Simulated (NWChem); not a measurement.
**AgH (SMILES [AgH]) at HF/jorge-DZP**

Wanted: a geometry optimisation of AgH. 

The results are computed with NWChem 7.3.0.

10 further runs of the same task are left out: 2 that didn't finish, 8 set aside as unsound or not needed.

## 1. Starting point

AgH has 2 atoms, charge 0, and is taken as a singlet. As SMILES, `[AgH]`. The bond length is the measured one. The run starts from this shape.

Bond lengths: Ag1–H2 1.618 Å.

## 2. A geometry optimisation at HF/jorge-DZP

agh.nw

```
start agh
memory total 2200 mb

geometry units angstrom
   Ag     0.000000     0.000000     0.000000
   H      0.000000     0.000000     1.618100
end

basis "ao basis" spherical bse
   Ag library jorge-DZP
   H library jorge-DZP
end

scf
   thresh 1e-08
   maxiter 80
   print low
end

driver
   tight
   maxiter 40
end

task scf optimize
task scf frequencies
```

Command:

```bash
nwchem agh.nw > agh.out
```

What values should one expect? Wanted: total energy at the end; bond length; harmonic wavenumber; zero-point energy; ideal-gas entropy at 298.15 K.

Answer, from the run:

At HF/jorge-DZP:

```
                                                 quantity             value
                                  total energy at the end    -5195.10579 Eh
                                              bond length           1.611 Å
                                      harmonic wavenumber         1660 cm⁻¹
                                        zero-point energy        9.9 kJ/mol
ideal-gas entropy at 298.15 K (symmetry number 1 as used)  48.8 cal/(mol K)
```

What this shows: At the final geometry: Bond lengths: Ag1–H2 1.611 Å. The one mode is real, so the shape is a minimum at this level. The optimisation took 4 steps and changed the energy by -0.000 eV. Experiment gives 1760 cm⁻¹ for the harmonic wavenumber (Huber and Herzberg, Constants of Diatomic Molecules), so the computed value is 99 cm⁻¹ (6 %) too low.

**Sources of the measured values.**

Huber and Herzberg, Constants of Diatomic Molecules quotes, for the gas: harmonic wavenumber 1759.9 cm⁻¹.

Timing: the NWChem run behind this (2 atoms in its input) needed 2 min of wall time on one thread of Intel Xeon Platinum 8259CL (Skylake/Cascade Lake). The host was shared with other jobs, which can slow a run.
